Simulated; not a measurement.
# AgCl: response to strain

Aim: deform AgCl (zz strain of -2 %) and compute stress, forces and field gradients with LAPW, PAW and all-electron datasets made for the crystal.

Method: DFT PBE, scalar-relativistic.

**1. The structure to begin with**

It takes space group Fm-3m (No. 225, cubic). The conventional cell has a = 5.546 Å, b = 5.546 Å, c = 5.546 Å, α = 90.00°, β = 90.00°, γ = 90.00°. Ag (site symmetry m-3m) has 6 Cl at 2.77 Å as nearest neighbours. Around Cl (site symmetry m-3m) lie 6 Ag at 2.77 Å.

As a file:

```cif
data_structure
_symmetry_space_group_name_H-M 'P 1'
_symmetry_Int_Tables_number 1
_cell_length_a 3.9218
_cell_length_b 3.9218
_cell_length_c 3.9218
_cell_angle_alpha 60.000
_cell_angle_beta 60.000
_cell_angle_gamma 60.000
_cell_volume 42.65
loop_
_atom_site_label
_atom_site_type_symbol
_atom_site_fract_x
_atom_site_fract_y
_atom_site_fract_z
_atom_site_occupancy
Ag1 Ag 0.50000 0.50000 0.50000 1
Cl1 Cl 0.00000 0.00000 0.00000 1
```

Atoms are numbered in the order of the input: Ag1, Cl2.

**2. The deformed structure**

Space group Fm-3m before, I4/mmm after.

**3. Full-potential LAPW**

Contents of input.yaml:

```yaml
crystal:
  lattice:
    - [0.0, 2.77315, 2.717687]
    - [2.77315, 0.0, 2.717687]
    - [2.77315, 2.77315, 0.0]
  atoms:
    - { symbol: Ag, position: [0.5, 0.5, 0.5] }
    - { symbol: Cl, position: [0.0, 0.0, 0.0] }
kpoints:
  mp_grid: { grid: [8, 8, 8] }
  band_path:
    path:
      - [0.0, 0.0, 0.0]
      - [0.0, 0.5, 0.5]
      - [0.25, 0.75, 0.5]
      - [0.0, 0.5, 0.0]
      - [0.0, 0.0, 0.0]
      - [0.5, 0.5, 0.0]
      - [0.3801541025, 0.6198458975, 0.0]
      - [-0.3801541025, 0.3801541025, 0.0]
      - [0.0, 0.0, 0.0]
    npoints: 5
scf:
  occupations: { method: fermi_dirac, width: 0.02 }
hamiltonian:
  xc: pbe
  pseudopotentials: { kind: all_electron, lapw: { basis_error: 0.0005 } }
output:
  forces: true
  stress: true
  eigenvalues: true
```

Command:

```sh
> dft run input.yaml --threads 1 --pin off --max-ram 3072MiB --backend cpu --events-out ev --progress --plain --runs-dir out
```

Log, shortened:

```text
LAPW: plane waves up to 7.884 Å⁻¹, error target 5.0e-4 eV per atom; small_component_spin mean_spin; Cl in spheres of 1.218 Å, 15 of its electrons in bands, Dirac shells []; Ag in spheres of 1.500 Å, 19 of its electrons in bands, Dirac shells []
[...]
Pseudopotentials: kind: all_electron
Pseudopotential: Ag, LAPW, valence charge 19, Koelling and Harmon's equation, gaussian nucleus
Pseudopotential: Cl, LAPW, valence charge 15, Koelling and Harmon's equation, gaussian nucleus
Functional definition: PBE
[...]
Crystal: 2 atoms, lattice volume = 41.800 Å³
Basis set: ecut = 236.79484023009994 eV, 331 PW (Γ), exchange–correlation at level 2
Bands: 21, of which v1, the nominal top of the filled ones, is band 17 counted from 1 (16 counted from 0)
Symmetry: 16 space group operations
Space group: I4/mmm (ITA 139), of the structure as read, at distance tolerance 3.5e-5 Å
k-points: 59 of 512
[...]
SCF iter   1: F=—  HF=-157215.343616 eV  |F-HF|=—  |Δ(HF+E_count)|=         —  Δρ=2.17e-2  dr2=3.91e-1  ethr=1.15e-3  ⟨swp⟩=2.0  Hψ=8228  notcnv=0
[...]
the basis was enlarged: its passes take 96.6 KiB over the memory plan, 1 of 1 planned eigensolver slots
[...]
SCF iter   7: F=-157215.162666 eV  HF=-157215.162666 eV  |F-HF|=5.62e-9  |Δ(HF+E_count)|=   5.68e-7  Δρ=2.01e-6  dr2=1.57e-9  ethr=7.24e-10  ⟨swp⟩=3.0  Hψ=3981  notcnv=0
[...]
NSCF: frozen V_eff on 41 k-points
SCF converged after 7 iterations
Free energy (F): -157215.162666 eV
[...]
E sigma→0 (E₀):  -157215.162666 eV
Fermi energy:    9.881245 eV
[...]
--- Forces (eV/Å), atoms counted from 1 ---
  atom   1  Ag     0.00000000     0.00000000     0.00000000
  atom   2  Cl    -0.00000000     0.00000000    -0.00000000
[...]
--- Stress (GPa, compression-positive) ---
        2.504560       0.000000       0.000000
        0.000000       2.504560       0.000000
        0.000000       0.000000       3.153421
  P = ⅓ Tr σ = 2.7208 GPa (27.208 kbar)
--- Band table (eV; the first three rows and the last of 59) ---
  k-point 0: bands = ["-236.6043", "-175.5273", "-175.5189", "-175.5189", "-80.3929", "-43.9287", "-43.9269", "-43.9269", "-5.9070", "6.8340", "6.8340", "6.8854", "6.8891", "6.8962", "6.9266", "6.9973", "6.9973", "10.2900", "20.0464", "20.0464", "20.1003"]
[...]
```

Run time: 13 s. Hardware: 1 thread of Arm Neoverse V2, shared host; peak memory 0.35 GiB.

This run gives: pressure 2.72 GPa; gap 0.85 eV, indirect from N to Γ.

**4. Frozen-core PAW**

Contents of input.yaml:

```yaml
crystal:
  lattice:
    - [0.0, 2.77315, 2.717687]
    - [2.77315, 0.0, 2.717687]
    - [2.77315, 2.77315, 0.0]
  atoms:
    - { symbol: Ag, position: [0.5, 0.5, 0.5] }
    - { symbol: Cl, position: [0.0, 0.0, 0.0] }
kpoints:
  mp_grid: { grid: [8, 8, 8] }
scf:
  occupations: { method: fermi_dirac, width: 0.02 }
hamiltonian:
  xc: pbe
  pseudopotentials: { kind: paw }
output:
  forces: true
  stress: true
  eigenvalues: true
  efg: { contact_densities: true }
```

Command:

```sh
> dft run input.yaml --threads 1 --pin off --max-ram 3072MiB --backend cpu --events-out ev --progress --plain --runs-dir out
```

Log, shortened:

```text
Ag: output.efg is read without spin–orbit coupling, which moves field gradients at and beside such atoms by some per cent and up to a factor of two; PAW files take it under magnetization.noncollinear and magnetization.spin_orbit
[...]
Pseudopotentials: kind: paw
Pseudopotential: Ag, paw, valence charge 19, recommended cutoff 420 eV (normal)
Pseudopotential: Cl, paw, valence charge 7, recommended cutoff 420 eV (normal)
Functional definition: PBE
[...]
Crystal: 2 atoms, lattice volume = 41.800 Å³
Basis set: ecut = 420 eV, 845 PW (Γ), exchange–correlation on 54×54×54 points (8 copies of the dense FFT grid, shifted against one another)
Bands: 17, of which v1, the nominal top of the filled ones, is band 13 counted from 1 (12 counted from 0)
Symmetry: 16 space group operations
Space group: I4/mmm (ITA 139), of the structure as read, at distance tolerance 3.5e-5 Å
k-points: 59 of 512
[...]
  atom   1  Ag     0.00000000    -0.00000000     0.00000000
  atom   2  Cl    -0.00000000     0.00000000     0.00000000
[...]
--- Stress (GPa, compression-positive) ---
        2.505363       0.000000       0.000000
        0.000000       2.505363       0.000000
        0.000000       0.000000       3.151158
  P = ⅓ Tr σ = 2.7206 GPa (27.206 kbar)
--- PAW observables at the nuclei: V_zz in 10²¹ V/m², potentials from the cell's mean, atoms counted from 1 ---
  atom   1  Ag V_zz =    -1.030031   η = 0.0000   by run symmetry: allowed
            electrostatic potential = -7475.925219 V   contact ρ = 948344.965765 e/Å³
  atom   2  Cl V_zz =    +1.036483   η = 0.0000   by run symmetry: allowed
            electrostatic potential = -1778.012166 V   contact ρ = 24097.459098 e/Å³
--- Band table (eV; the first three rows and the last of 59) ---
  k-point 0: bands = ["-81.3157", "-44.8536", "-44.8517", "-44.8517", "-6.8364", "5.9059", "5.9059", "5.9573", "5.9608", "5.9680", "5.9985", "6.0692", "6.0692", "9.3601", "19.1174", "19.1174", "19.1713"]
[...]
```

Wall time 3.2 s (1 thread of Arm Neoverse V2, shared host); peak memory 0.36 GiB.

Read from it: pressure 2.72 GPa; gap on the k mesh 0.85 eV; Vzz Ag1 -1.03 (η = 0.00), Cl2 1.04 (η = 0.00) (10²¹ V/m²).

**5. All-electron PAW on datasets made for the crystal**

input.yaml: that of step 4 with these lines changed.

```diff
@@ -14,3 +14,3 @@
   xc: pbe
-  pseudopotentials: { kind: paw }
+  pseudopotentials: { kind: all_electron, datasets: crystal }
 output:
```

Command:

```sh
> dft run input.yaml --threads 1 --pin off --max-ram 3072MiB --backend cpu --events-out ev --progress --plain --runs-dir out
```

Log, shortened:

```text
[...]
Ag: output.efg is read without spin–orbit coupling, which moves field gradients at and beside such atoms by some per cent and up to a factor of two; PAW files take it under magnetization.noncollinear and magnetization.spin_orbit
[...]
Pseudopotentials: kind: all_electron
Pseudopotential: Ag, paw, valence charge 19, recommended cutoff 260 eV (normal), Koelling and Harmon's equation, gaussian nucleus
Pseudopotential: Cl, paw, valence charge 7, recommended cutoff 260 eV (normal), Koelling and Harmon's equation, gaussian nucleus
Functional definition: PBE
[...]
Crystal: 2 atoms, lattice volume = 41.800 Å³
Basis set: ecut = 260 eV, 403 PW (Γ), exchange–correlation on 48×48×48 points (8 copies of the dense FFT grid, shifted against one another)
Bands: 13, of which v1, the nominal top of the filled ones, is band 9 counted from 1 (8 counted from 0)
Symmetry: 16 space group operations
[...]
--- Forces (eV/Å), atoms counted from 1 ---
  atom   1  Ag     0.00000000     0.00000000    -0.00000000
  atom   2  Cl    -0.00000000    -0.00000000     0.00000000
[...]
--- Stress (GPa, compression-positive) ---
        2.507756       0.000000       0.000000
        0.000000       2.507756       0.000000
        0.000000       0.000000       3.157491
  P = ⅓ Tr σ = 2.7243 GPa (27.243 kbar)
  It holds what live shells' own plane waves past their cutoff add
--- PAW observables at the nuclei: V_zz in 10²¹ V/m², potentials from the cell's mean, atoms counted from 1 ---
  atom   1  Ag V_zz =    -1.025385   η = 0.0000   by run symmetry: allowed
            electrostatic potential = -7475.849836 V   contact ρ = 948347.553331 e/Å³
  atom   2  Cl V_zz =    +1.025887   η = 0.0000   by run symmetry: allowed
            electrostatic potential = -1777.974019 V   contact ρ = 24122.293485 e/Å³
--- Band table (eV; the first three rows and the last of 59) ---
  k-point 0: bands = ["-5.9070", "6.8341", "6.8341", "6.8855", "6.8889", "6.8961", "6.9267", "6.9974", "6.9974", "10.2901", "20.0464"]
[...]
```

It took 5.8 s on 1 thread of Arm Neoverse V2, shared host; peak memory 0.47 GiB.

In short: pressure 2.72 GPa; gap on the k mesh 0.85 eV; Vzz Ag1 -1.03 (η = 0.00), Cl2 1.03 (η = 0.00) (10²¹ V/m²).

**6. Side by side**

Stress (GPa, compression positive):

```csv
method,xx,yy,zz,yz,xz,xy
LAPW,2.50,2.50,3.15,0.00,0.00,0.00
PAW,2.51,2.51,3.15,0.00,0.00,0.00
crystal datasets,2.51,2.51,3.16,0.00,0.00,0.00
```

```
          method  pressure (GPa)  gap on the k mesh (eV)  Vzz Ag1 (10²¹ V/m²)  Vzz Cl2 (10²¹ V/m²)  SCF cycles, all passes
            LAPW            2.72                    0.85                    –                    –                       7
             PAW            2.72                    0.85                -1.03                 1.04                       6
crystal datasets            2.72                    0.85                -1.03                 1.03                       8
```

**7. Summary of results**

| quantity | value |
| --- | --- |
| pressure | LAPW 2.72, PAW 2.72, crystal datasets 2.72 GPa |
| largest shear or deviatoric stress (LAPW) | 0.43 GPa |

The largest part of the stress beyond the pressure is 0.43 GPa in size, in the zz component; the atoms are carried along and not relaxed. No run of the undeformed cell stands beside it, so the pressure holds what the given cell had before the change. PAW: stress within 0.01 GPa of LAPW. Crystal datasets: stress within 0.01 GPa of LAPW.
